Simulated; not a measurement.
# An interface of HfO2 on Ge, part 2 of 4

The task, for Ge: strain HfO2 to the base's plane, then build the interface, and read its line-up and energy.

DFT PBE, scalar-relativistic, plane waves, PAW. Earlier steps stand in the parts before.

### Step 4. The film's bulk on the base's lattice

The (111) plane of HfO2 is fitted to the (111) plane of Ge, a strain of -2.1 % along x and -2.1 % along y; the third vector and the atoms relax.

The input, input.yaml:

```yaml
crystal:
  lattice:
    - [7.0558403537, 0.0, 0.0]
    - [-3.5279201769, 6.1105369914, 0.0]
    - [-1.7639600884, 1.0184228319, 3.0199913129]
  atoms:
    - { symbol: Hf, position: [0.0, 0.5, 0.0] }
    - { symbol: Hf, position: [0.5, 0.5, 0.0] }
    - { symbol: Hf, position: [0.0, 0.0, 0.0] }
    - { symbol: Hf, position: [0.5, 0.0, 0.0] }
    - { symbol: O, position: [0.125, 0.375, 0.75] }
    - { symbol: O, position: [0.625, 0.375, 0.75] }
    - { symbol: O, position: [0.125, 0.875, 0.75] }
    - { symbol: O, position: [0.625, 0.875, 0.75] }
    - { symbol: O, position: [0.375, 0.125, 0.25] }
    - { symbol: O, position: [0.875, 0.125, 0.25] }
    - { symbol: O, position: [0.375, 0.625, 0.25] }
    - { symbol: O, position: [0.875, 0.625, 0.25] }
basis:
  ecutwfc: 420
kpoints:
  mp_grid: { grid: [6, 6, 11] }
hamiltonian:
  xc: pbe
scf:
  occupations: { method: gaussian, width: 0.1 }
output:
  forces: true
  stress: true
  eigenvalues: true
relax:
  adjacent_minimum: "off"
  f_tol: 0.01
  max_steps: 50
  cell: { fix: [a, b, gamma], stress_tol: 0.1 }
```

On the command line:

```bash
dft run input.yaml --threads 8 --pin off --max-ram 20480MiB --backend cpu --events-out ev --progress --plain --runs-dir out
```

The program printed:

```text
Warning: RAYON_NUM_THREADS=8 ignored (pool sized by the plan → 8); use --threads N
Engine: dft, x86_64-unknown-linux-gnu
Pseudopotentials: kind: paw
Pseudopotential: Hf, paw, valence charge 26, recommended cutoff 420 eV (normal), Hf.paw
Pseudopotential: O, paw, valence charge 6, recommended cutoff 420 eV (normal), O.paw
Functional definition: PBE
  parameter kappa = 0.804
  parameter beta = 0.06672455060314922
  exchange = pbe_x(kappa = kappa, mu = beta*pi^2/3)
  correlation = pbe_c(beta = beta)
Crystal: 12 atoms, lattice volume = 130.207 Å³
Basis set: ecut = 420 eV, 2535 PW (Γ), exchange–correlation on 96×96×50 points (8 copies of the dense FFT grid, shifted against one another)
Bands: 92, of which v1, the nominal top of the filled ones, is band 76 counted from 1 (75 counted from 0)
Symmetry: 16 space group operations
Space group: R-3m (ITA 166), of the structure as read, at distance tolerance 5.1e-5 Å
k-points: 118 of 396
Non-local potential: Hf, projectors of the file, l = 0: 3, l = 1: 2, l = 2: 2, l = 3: 3
Non-local potential: O, projectors of the file, l = 0: 2, l = 1: 2, l = 2: 1
PAW form: soft (Blöchl's): semilocal exchange-correlation on the pseudo side does not see the compensation charge
PAW one-centre angular grid: Hf, 590 points (default); XC on 64 Gauss nodes
PAW one-centre angular grid: O, 110 points (default); XC on 64 Gauss nodes
Initial density: superposition of atomic densities (neutral atoms: chi_scale 0, normalization atom), corrected by the library's trained network
Initial wavefunctions: pseudopotential atomic-orbital guess
Functional: x = pbe(κ = 0.804, μ = 0.2195149727645171), c = pbe(β = 0.06672455060314922)
SCF iter   1: F=—  HF=-67445.500007 eV  |F-HF|=—  |Δ(HF+E_count)|=         —  Δρ=2.30e-3  dr2=4.62e-3  ethr=1.77e-3  ⟨swp⟩=5.0  Hψ=33776  notcnv=0  defer=25
preconditioner: auto → Resta (q_TF=auto, 2.800 Å⁻¹)  ε∞=5.6  [insulator: Δε(μ)=3.825 eV  Ē_g=18.233 eV  σ=0.100 eV  W_gap=1.00  n_scr=52 (ndim 8)  ℏωp=39.1 eV  f_vac=0.064  D(μ)=0.00/eV (n_scr^D=0)  ε∞_Penn≈5.6]
SCF iter   2: F=—  HF=-67445.501616 eV  |F-HF|=—  |Δ(HF+E_count)|=   1.61e-3  Δρ=1.07e-3  dr2=6.99e-4  ethr=3.04e-6  ⟨swp⟩=2.0  Hψ=20275  notcnv=0  defer=37
SCF iter   3: F=—  HF=-67445.502634 eV  |F-HF|=—  |Δ(HF+E_count)|=   1.02e-3  Δρ=6.01e-4  dr2=3.12e-4  ethr=4.60e-7  ⟨swp⟩=3.0  Hψ=19962  notcnv=0  defer=37
SCF iter   4: F=—  HF=-67445.503194 eV  |F-HF|=—  |Δ(HF+E_count)|=   5.60e-4  Δρ=1.48e-4  dr2=3.59e-5  ethr=2.05e-7  ⟨swp⟩=2.0  Hψ=18869  notcnv=0  defer=37
SCF iter   5: F=—  HF=-67445.503230 eV  |F-HF|=—  |Δ(HF+E_count)|=   3.57e-5  Δρ=8.70e-5  dr2=8.97e-6  ethr=2.36e-8  ⟨swp⟩=2.0  Hψ=18444  notcnv=0  defer=37
SCF iter   6: F=—  HF=-67445.503244 eV  |F-HF|=—  |Δ(HF+E_count)|=   1.47e-5  Δρ=2.34e-5  dr2=8.52e-7  ethr=5.90e-9  ⟨swp⟩=2.0  Hψ=16715  notcnv=0  defer=37
SCF iter   7: F=-67445.503246 eV  HF=-67445.503246 eV  |F-HF|=1.85e-8  |Δ(HF+E_count)|=   1.27e-6  Δρ=3.49e-6  dr2=8.08e-9  ethr=6.58e-11  ⟨swp⟩=7.3  Hψ=52266  notcnv=0
SCF 1 converged in 7 iterations: F = -67445.503246 eV  dr2 = 8.08e-9
relax step   1: F+E_penalty+E_count = -67445.50324570 eV  Δ(F+E_penalty+E_count) = +0.000e0 eV  max|allowed force component| = 3.448e-1 eV/Å  Δτ_max = 0.0000 Å  P = +5.029 GPa  Ω = 130.207 Å³  fix = [a, b, gamma]  reactions: a +7.657, b +7.657 GPa; gamma -4.421 GPa/rad  (7 SCF iters, dr2 threshold 1.00e-7 eV, accepted)
Crystal: 12 atoms, lattice volume = 130.883 Å³
Basis set: ecut = 420 eV, 2565 PW (Γ), exchange–correlation on 96×96×50 points (8 copies of the dense FFT grid, shifted against one another)
Initial density: handed on by an earlier stage of this run
Initial wavefunctions: those handed on with the density
iter 1 solved again at ethr=3.04e-6 eV; its pass at ethr=3.10e-3 eV (dr2=4.61e-3 eV) is discarded
SCF iter   1: F=—  HF=-67445.521469 eV  |F-HF|=—  |Δ(HF+E_count)|=         —  Δρ=2.17e-3  dr2=3.99e-3  ethr=3.04e-6  ⟨swp⟩=2.1  Hψ=46650  notcnv=0
preconditioner: auto → Resta (q_TF=auto, 2.797 Å⁻¹)  ε∞=5.6  [insulator: Δε(μ)=3.781 eV  Ē_g=18.211 eV  σ=0.100 eV  W_gap=1.00  n_scr=52 (ndim 8)  ℏωp=38.9 eV  f_vac=0.066  D(μ)=0.00/eV (n_scr^D=0)  ε∞_Penn≈5.6]
SCF iter   2: F=—  HF=-67445.521233 eV  |F-HF|=—  |Δ(HF+E_count)|=   2.37e-4  Δρ=1.18e-3  dr2=1.36e-3  ethr=2.63e-6  ⟨swp⟩=2.0  Hψ=12207  notcnv=0
SCF iter   3: F=—  HF=-67445.521211 eV  |F-HF|=—  |Δ(HF+E_count)|=   2.11e-5  Δρ=4.83e-4  dr2=2.64e-4  ethr=8.96e-7  ⟨swp⟩=2.0  Hψ=13291  notcnv=0
SCF iter   4: F=—  HF=-67445.521244 eV  |F-HF|=—  |Δ(HF+E_count)|=   3.21e-5  Δρ=8.55e-5  dr2=7.10e-6  ethr=1.74e-7  ⟨swp⟩=2.0  Hψ=17936  notcnv=0
SCF iter   5: F=—  HF=-67445.521253 eV  |F-HF|=—  |Δ(HF+E_count)|=   9.86e-6  Δρ=3.44e-5  dr2=1.25e-6  ethr=7.89e-10  ⟨swp⟩=7.2  Hψ=49148  notcnv=0
SCF iter   6: F=-67445.521253 eV  HF=-67445.521253 eV  |F-HF|=1.79e-7  |Δ(HF+E_count)|=   6.33e-7  Δρ=1.28e-5  dr2=2.17e-7  ethr=7.89e-10  ⟨swp⟩=5.9  Hψ=43633  notcnv=0
the search or the solves at the SCF's close seem to have found levels that the self-consistency loop had missed (the run counts 1). By its estimate they hold under 1e-12 electrons; where the run keeps them, the occupations were computed again with them
SCF 2 converged in 6 iterations: F = -67445.521253 eV  dr2 = 2.17e-7
relax step   2: F+E_penalty+E_count = -67445.52125299 eV  Δ(F+E_penalty+E_count) = -1.801e-2 eV  max|allowed force component| = 9.215e-2 eV/Å  Δτ_max = 0.0241 Å  P = +3.190 GPa  Ω = 130.883 Å³  energy of the carried Pulay correction = -3.731e-3 eV  fix = [a, b, gamma]  reactions: a +5.349, b +5.349 GPa; gamma -3.087 GPa/rad  (6 SCF iters, dr2 threshold 1.20e-6 eV, accepted)
Crystal: 12 atoms, lattice volume = 130.498 Å³
Basis set: ecut = 420 eV, 2547 PW (Γ), exchange–correlation on 96×96×50 points (8 copies of the dense FFT grid, shifted against one another)
iter 1 solved again at ethr=3.18e-7 eV; its pass at ethr=3.10e-3 eV (dr2=4.83e-4 eV) is discarded
SCF iter   1: F=—  HF=-67445.527025 eV  |F-HF|=—  |Δ(HF+E_count)|=         —  Δρ=6.95e-4  dr2=3.83e-4  ethr=3.18e-7  ⟨swp⟩=3.0  Hψ=47415  notcnv=0
preconditioner: auto → Resta (q_TF=auto, 2.799 Å⁻¹)  ε∞=5.6  [insulator: Δε(μ)=3.798 eV  Ē_g=18.231 eV  σ=0.100 eV  W_gap=1.00  n_scr=52 (ndim 8)  ℏωp=39.0 eV  f_vac=0.065  D(μ)=0.00/eV (n_scr^D=0)  ε∞_Penn≈5.6]
SCF iter   2: F=—  HF=-67445.527062 eV  |F-HF|=—  |Δ(HF+E_count)|=   3.75e-5  Δρ=3.26e-4  dr2=9.93e-5  ethr=2.52e-7  ⟨swp⟩=2.0  Hψ=16562  notcnv=0
SCF iter   3: F=—  HF=-67445.527067 eV  |F-HF|=—  |Δ(HF+E_count)|=   4.88e-6  Δρ=1.44e-4  dr2=2.56e-5  ethr=6.53e-8  ⟨swp⟩=2.0  Hψ=11759  notcnv=0
SCF iter   4: F=—  HF=-67445.527068 eV  |F-HF|=—  |Δ(HF+E_count)|=   7.03e-7  Δρ=2.77e-5  dr2=9.77e-7  ethr=7.89e-10  ⟨swp⟩=4.2  Hψ=46095  notcnv=0
SCF iter   5: F=-67445.527068 eV  HF=-67445.527069 eV  |F-HF|=5.53e-7  |Δ(HF+E_count)|=   1.09e-6  Δρ=2.20e-5  dr2=5.90e-7  ethr=6.43e-10  ⟨swp⟩=5.9  Hψ=44856  notcnv=0
SCF 3 converged in 5 iterations: F = -67445.527068 eV  dr2 = 5.90e-7
relax step   3: F+E_penalty+E_count = -67445.52706837 eV  Δ(F+E_penalty+E_count) = -5.815e-3 eV  max|allowed force component| = 9.164e-3 eV/Å  Δτ_max = 0.0058 Å  P = +4.047 GPa  Ω = 130.498 Å³  energy of the carried Pulay correction = -1.610e-3 eV  fix = [a, b, gamma]  reactions: a +6.237, b +6.237 GPa; gamma -3.600 GPa/rad  (5 SCF iters, dr2 threshold 1.20e-6 eV, accepted)
Crystal: 12 atoms, lattice volume = 130.386 Å³
Basis set: ecut = 420 eV, 2539 PW (Γ), exchange–correlation on 96×96×50 points (8 copies of the dense FFT grid, shifted against one another)
iter 1 solved again at ethr=2.18e-8 eV; its pass at ethr=3.10e-3 eV (dr2=3.32e-5 eV) is discarded
SCF iter   1: F=—  HF=-67445.527757 eV  |F-HF|=—  |Δ(HF+E_count)|=         —  Δρ=1.66e-4  dr2=3.17e-5  ethr=2.18e-8  ⟨swp⟩=3.0  Hψ=46610  notcnv=0
preconditioner: auto → Resta (q_TF=auto, 2.799 Å⁻¹)  ε∞=5.6  [insulator: Δε(μ)=3.797 eV  Ē_g=18.234 eV  σ=0.100 eV  W_gap=1.00  n_scr=52 (ndim 8)  ℏωp=39.0 eV  f_vac=0.065  D(μ)=0.00/eV (n_scr^D=0)  ε∞_Penn≈5.6]
SCF iter   2: F=—  HF=-67445.527827 eV  |F-HF|=—  |Δ(HF+E_count)|=   6.98e-5  Δρ=8.04e-5  dr2=9.44e-6  ethr=2.09e-8  ⟨swp⟩=2.0  Hψ=13679  notcnv=0
SCF iter   3: F=—  HF=-67445.527826 eV  |F-HF|=—  |Δ(HF+E_count)|=   1.17e-6  Δρ=3.91e-5  dr2=2.19e-6  ethr=6.21e-9  ⟨swp⟩=2.7  Hψ=18883  notcnv=0
SCF iter   4: F=-67445.527826 eV  HF=-67445.527826 eV  |F-HF|=5.24e-9  |Δ(HF+E_count)|=   5.38e-8  Δρ=1.05e-5  dr2=1.80e-7  ethr=1.83e-10  ⟨swp⟩=3.5  Hψ=44606  notcnv=0
SCF 4 converged in 4 iterations: F = -67445.527826 eV  dr2 = 1.80e-7
relax step   4: F+E_penalty+E_count = -67445.52782555 eV  Δ(F+E_penalty+E_count) = -7.572e-4 eV  max|allowed force component| = 1.020e-3 eV/Å  Δτ_max = 0.0003 Å  P = +4.261 GPa  Ω = 130.386 Å³  energy of the carried Pulay correction = -9.923e-4 eV  fix = [a, b, gamma]  reactions: a +6.407, b +6.407 GPa; gamma -3.698 GPa/rad  (4 SCF iters, dr2 threshold 2.78e-7 eV, accepted)
Initial wavefunctions: pseudopotential atomic-orbital guess (no wavefunctions were taken with the density)
iter 1 solved again at ethr=2.73e-8 eV; its pass at ethr=3.10e-3 eV (dr2=4.15e-5 eV) is discarded
SCF iter   1: F=—  HF=-67445.528680 eV  |F-HF|=—  |Δ(HF+E_count)|=         —  Δρ=7.50e-5  dr2=4.05e-7  ethr=2.73e-8  ⟨swp⟩=4.0  Hψ=65300  notcnv=0
SCF iter   2: F=—  HF=-67445.528807 eV  |F-HF|=—  |Δ(HF+E_count)|=   1.27e-4  Δρ=3.80e-5  dr2=1.33e-7  ethr=2.66e-10  ⟨swp⟩=2.1  Hψ=19905  notcnv=0
SCF iter   3: F=—  HF=-67445.528823 eV  |F-HF|=—  |Δ(HF+E_count)|=   1.56e-5  Δρ=1.48e-5  dr2=4.79e-8  ethr=8.74e-11  ⟨swp⟩=2.0  Hψ=15611  notcnv=0
SCF iter   4: F=—  HF=-67445.528825 eV  |F-HF|=—  |Δ(HF+E_count)|=   2.53e-6  Δρ=3.33e-6  dr2=9.95e-9  ethr=3.15e-11  ⟨swp⟩=2.3  Hψ=19074  notcnv=0
SCF iter   5: F=—  HF=-67445.528825 eV  |F-HF|=—  |Δ(HF+E_count)|=   2.51e-8  Δρ=2.51e-6  dr2=1.97e-9  ethr=6.54e-12  ⟨swp⟩=2.0  Hψ=17921  notcnv=0
SCF iter   6: F=-67445.528825 eV  HF=-67445.528825 eV  |F-HF|=4.37e-11  |Δ(HF+E_count)|=   6.78e-8  Δρ=4.00e-7  dr2=1.25e-10  ethr=1.00e-12  ⟨swp⟩=3.6  Hψ=42036  notcnv=0
SCF 5 converged in 6 iterations: F = -67445.528825 eV  dr2 = 1.25e-10
relax step   5: F+E_penalty+E_count = -67445.52882542 eV  Δ(F+E_penalty+E_count) = -9.999e-4 eV  max|allowed force component| = 1.136e-3 eV/Å  Δτ_max = 0.0000 Å  P = +4.274 GPa  Ω = 130.386 Å³  fix = [a, b, gamma]  reactions: a +6.426, b +6.426 GPa; gamma -3.710 GPa/rad  stress off target by 3.18e-2 GPa on what of the cell is left free  SCF on the basis re-selected at this cell (its energy is not comparable with the rows above)  (6 SCF iters)
basis re-selected at this cell: Δ(F+E_penalty+E_count) = -9.999e-4 eV, ΔP = +0.013 GPa vs the last step (what re-selecting the basis moved, of the pressure what is left beyond the Pulay correction that the steps carried, after the strain that the cell walked since its last selection, with what the two solves' SCF thresholds leave and, on support functions, any second-order correction that the steps lacked; it is no measure of the basis error at this ecutwfc). This SCF's stress stands 3.18e-2 GPa from its target on what of the cell is left free (relax.cell.stress_tol is 1.00e-1 GPa) and its largest allowed force component is 1.14e-3 eV/Å (relax.f_tol is 1.00e-2 eV/Å): within both
SCF converged after 6 iterations
Free energy (F): -67445.528825 eV
Harris-Foulkes:  -67445.528825 eV  (|F-HF|=4.37e-11)
Internal energy: -67445.528825 eV  (E = F + TS)
E sigma→0 (E₀):  -67445.528825 eV
Fermi energy:    17.936614 eV
--- Per-component energies (eV) ---
  E_band       = 212.753512
  E_kinetic    = 3089.256067
  E_local      = -22957.373561  (includes V_loc(G=0)·N_el)
  E_nonlocal   = -4588.885301
  E_hartree    = 10534.943698
  E_xc         = -1791.982177
  E_vxc        = -1820.614623  (∫ρ·V_xc dr)
  E_paw        = -28971.107541  (= ΣΔE_a)
  E_vpaw       = 5420.464210  (= ΣTr[D̂ρ^β])
  E_aug_tail   = 0.019766  (compensation charges beyond the density's cutoff)
  E_ewald      = -22760.399777
  E_smearing   = -0.000000  (= −TS)
  E_closure    = -0.000000  (closes the sum)
  Σ components = -67445.528825   (vs F -67445.528825, Δ=0.00e0)
--- Forces (eV/Å), atoms counted from 1 ---
  atom   1  Hf     0.00000000     0.00000000     0.00000000
  atom   2  Hf    -0.00000000     0.00000000     0.00000000
  atom   3  Hf    -0.00000000     0.00000000     0.00000000
  atom   4  Hf    -0.00000000     0.00000000     0.00000000
  atom   5  O      0.00000396    -0.00000229    -0.00113583
  atom   6  O      0.00000396    -0.00000229    -0.00113583
  atom   7  O      0.00000396    -0.00000229    -0.00113583
  atom   8  O      0.00000396    -0.00000229    -0.00113583
  atom   9  O     -0.00000396     0.00000229     0.00113583
  atom  10  O     -0.00000396     0.00000229     0.00113583
  atom  11  O     -0.00000396     0.00000229     0.00113583
  atom  12  O     -0.00000396     0.00000229     0.00113583
  max |Σ_I F_I| component: 1.73e-18 eV/Å
--- Stress (GPa, compression-positive) ---
        6.426441      -0.000277       0.000808
       -0.000277       6.426121      -0.000467
        0.000808      -0.000467      -0.031768
  P = ⅓ Tr σ = 4.2736 GPa (42.736 kbar)
--- Band table (eV; the first three rows and the last of 118) ---
  k-point 0: bands = ["-44.9870", "-44.9715", "-44.9715", "-44.9678", "-14.0019", "-13.9851", "-13.9851", "-13.6602", "-13.6401", "-13.5837", "-13.5837", "-13.5809", "-13.5809", "-13.5433", "-13.5180", "-13.5180", "-2.7279", "-1.5259", "-1.5259", "-1.0059", "-0.5986", "-0.4150", "-0.4150", "0.1256", "5.1244", "5.1244", "5.1248", "5.1326", "5.1326", "5.1365", "5.1365", "5.1429", "5.1469", "5.1543", "5.1610", "5.1610", "5.1615", "5.1639", "5.1684", "5.1690", "5.1690", "5.1724", "5.1724", "5.1876", "5.1876", "5.1898", "5.1898", "5.1979", "5.2089", "5.2109", "5.2109", "5.3974", "9.5314", "10.5459", "10.7150", "10.7150", "11.6668", "11.6668", "11.7021", "11.7021", "12.4708", "12.6871", "12.8929", "12.8929", "13.3153", "13.3153", "14.0989", "14.0989", "14.2870", "14.3367", "14.3367", "14.6185", "15.3933", "15.3933", "15.4969", "16.0381", "19.8352", "19.9320", "19.9320", "20.5256", "20.5256", "20.8842", "20.8842", "21.5793", "21.8231", "22.5563", "23.1865", "23.1865", "24.1079", "24.4479", "25.1000", "25.1000"]
  k-point 1: bands = ["-44.9861", "-44.9712", "-44.9712", "-44.9681", "-13.9873", "-13.9748", "-13.9748", "-13.6688", "-13.6355", "-13.6029", "-13.6029", "-13.5857", "-13.5857", "-13.5768", "-13.5212", "-13.5212", "-2.6270", "-1.4626", "-1.4626", "-0.9891", "-0.6433", "-0.4524", "-0.4524", "0.0564", "5.1258", "5.1258", "5.1266", "5.1343", "5.1343", "5.1376", "5.1376", "5.1452", "5.1468", "5.1552", "5.1610", "5.1610", "5.1624", "5.1627", "5.1686", "5.1686", "5.1689", "5.1720", "5.1720", "5.1848", "5.1849", "5.1873", "5.1873", "5.1980", "5.2047", "5.2072", "5.2072", "5.3726", "9.7037", "10.7670", "10.7906", "10.7906", "11.5529", "11.5529", "11.7385", "11.7385", "12.3419", "12.5368", "12.5368", "12.5931", "13.6173", "13.6173", "14.2983", "14.3110", "14.3110", "14.3367", "14.3367", "14.6778", "15.2517", "15.2521", "15.2522", "15.8382", "19.9809", "20.0749", "20.0749", "20.5528", "20.5528", "20.9456", "20.9456", "21.5384", "22.1611", "22.7346", "23.1735", "23.1735", "23.9472", "24.5047", "24.7309", "24.7309"]
  k-point 2: bands = ["-44.9837", "-44.9704", "-44.9704", "-44.9689", "-13.9575", "-13.9534", "-13.9534", "-13.6814", "-13.6646", "-13.6468", "-13.6468", "-13.6229", "-13.5983", "-13.5983", "-13.5296", "-13.5296", "-2.3544", "-1.2951", "-1.2951", "-1.0178", "-0.6879", "-0.5498", "-0.5498", "-0.1199", "5.1294", "5.1294", "5.1320", "5.1394", "5.1394", "5.1405", "5.1405", "5.1454", "5.1476", "5.1587", "5.1603", "5.1603", "5.1603", "5.1665", "5.1673", "5.1673", "5.1708", "5.1708", "5.1709", "5.1783", "5.1783", "5.1806", "5.1806", "5.1973", "5.1981", "5.1992", "5.1992", "5.3168", "10.1809", "10.9980", "10.9980", "11.1433", "11.1433", "11.3533", "11.9369", "11.9369", "12.0822", "12.0822", "12.1038", "12.3557", "14.2492", "14.2492", "14.3191", "14.3351", "14.3351", "14.6043", "14.6043", "14.6706", "14.7412", "14.9250", "14.9250", "15.3205", "20.2876", "20.3759", "20.3759", "20.5598", "20.5598", "21.1090", "21.1090", "21.4087", "22.8886", "23.2127", "23.2174", "23.2174", "23.5968", "24.1905", "24.1905", "24.6968"]
  k-point 117: bands = ["-44.9748", "-44.9727", "-44.9679", "-44.9679", "-13.8644", "-13.8644", "-13.8264", "-13.8173", "-13.7923", "-13.7923", "-13.7477", "-13.6832", "-13.6519", "-13.6519", "-13.5767", "-13.5627", "-1.4962", "-1.2254", "-0.8796", "-0.8796", "-0.7188", "-0.7188", "-0.6570", "-0.5468", "5.1407", "5.1418", "5.1420", "5.1441", "5.1478", "5.1478", "5.1499", "5.1502", "5.1502", "5.1520", "5.1568", "5.1568", "5.1595", "5.1595", "5.1606", "5.1606", "5.1654", "5.1670", "5.1687", "5.1693", "5.1791", "5.1791", "5.1839", "5.1862", "5.1865", "5.1865", "5.1960", "5.2128", "10.6633", "10.6633", "10.9410", "11.0185", "11.0759", "11.0759", "12.0293", "12.1448", "12.5249", "12.6602", "13.1948", "13.1948", "13.2018", "13.5262", "13.5356", "13.6587", "13.6587", "14.2790", "14.6263", "14.6263", "15.3013", "15.3502", "15.7888", "15.7888", "20.2742", "20.2865", "20.8122", "20.8122", "21.2363", "21.2363", "21.3042", "21.3737", "22.8108", "22.8108", "23.0166", "23.2763", "23.4477", "23.4477", "23.7307", "23.8574"]
--- Relaxed structure (4 steps of the walk, 4 accepted, 1 SCFs on fresh bases) ---
  F+E_penalty+E_count = -67445.52882542 eV   max|allowed force component| = 1.136e-3 eV/Å   (the final SCF, on the basis selected at the relaxed cell)
  cell:  # Å, volume = 130.3863 Å³
    - [7.05584035371547, 2.97121539684245e-11, -1.5935949943585764e-5]
    - [-3.527920176882003, 6.110536991350966, 1.593593047379586e-5]
    - [-1.7639669091931256, 1.0184267698642566, 3.0241594436016106]
  atoms:
    - { symbol: Hf, position: [2.429629305904235e-17, 0.5000000000000001, -9.613823951336309e-20] }
    - { symbol: Hf, position: [0.49999999999999994, 0.5, -9.511971078015573e-20] }
    - { symbol: Hf, position: [-1.599238542870828e-20, 1.595303987530495e-20, -9.573556655427429e-20] }
    - { symbol: Hf, position: [0.49999999999999994, 1.598774687942492e-20, -9.486769009248164e-20] }
    - { symbol: O, position: [0.12397937259446086, 0.37602062740553915, 0.7438772934138413] }
    - { symbol: O, position: [0.6239793725944609, 0.37602062740553904, 0.7438772934138415] }
    - { symbol: O, position: [0.1239793725944608, 0.876020627405539, 0.7438772934138413] }
    - { symbol: O, position: [0.6239793725944608, 0.8760206274055391, 0.7438772934138412] }
    - { symbol: O, position: [0.3760206274055392, 0.12397937259446083, 0.2561227065861585] }
    - { symbol: O, position: [0.8760206274055392, 0.12397937259446082, 0.25612270658615843] }
    - { symbol: O, position: [0.37602062740553927, 0.6239793725944609, 0.25612270658615843] }
    - { symbol: O, position: [0.8760206274055393, 0.6239793725944609, 0.25612270658615843] }
```

Run time: 29 s. Hardware: 8 threads of Intel Xeon 6975P-C (Granite Rapids), shared host; peak memory 1.6 GiB.

Relaxation path:

```csv
step,energy from step 1 (eV/cell),largest force component (eV/Å),pressure (GPa),volume (Å³)
1,0.0000,0.3448,5.03,130.21
2,-0.0180,0.0922,3.19,130.88
3,-0.0238,0.0092,4.05,130.50
4,-0.0246,0.0010,4.26,130.39
5,-0.0256,0.0011,4.27,130.39
```

Step 1 is the start. Step 5 repeats the geometry before it on a plane-wave basis chosen anew for that cell, so its energy need not be comparable with the rows above.

|  | before | after | change |
| --- | --- | --- | --- |
| a (Å) | 7.056 | 7.056 | 0.0 % |
| b (Å) | 7.056 | 7.056 | 0.0 % |
| c (Å) | 3.643 | 3.646 | +0.1 % |
| α (°) | 61.04 | 61.07 | 0.0 % |
| β (°) | 118.96 | 118.93 | 0.0 % |
| volume (Å³/atom) | 10.85 | 10.87 | +0.1 % |
| shortest distance (Å) | 2.172 | 2.179 | +0.3 % |
| space group (0.01 Å) | R-3m | R-3m | same |

Forces and stress were held to the start's 16 operations: a distortion of lower symmetry was not tested.

The pressure that remains comes from the held plane.

[end of part 2 of 4]
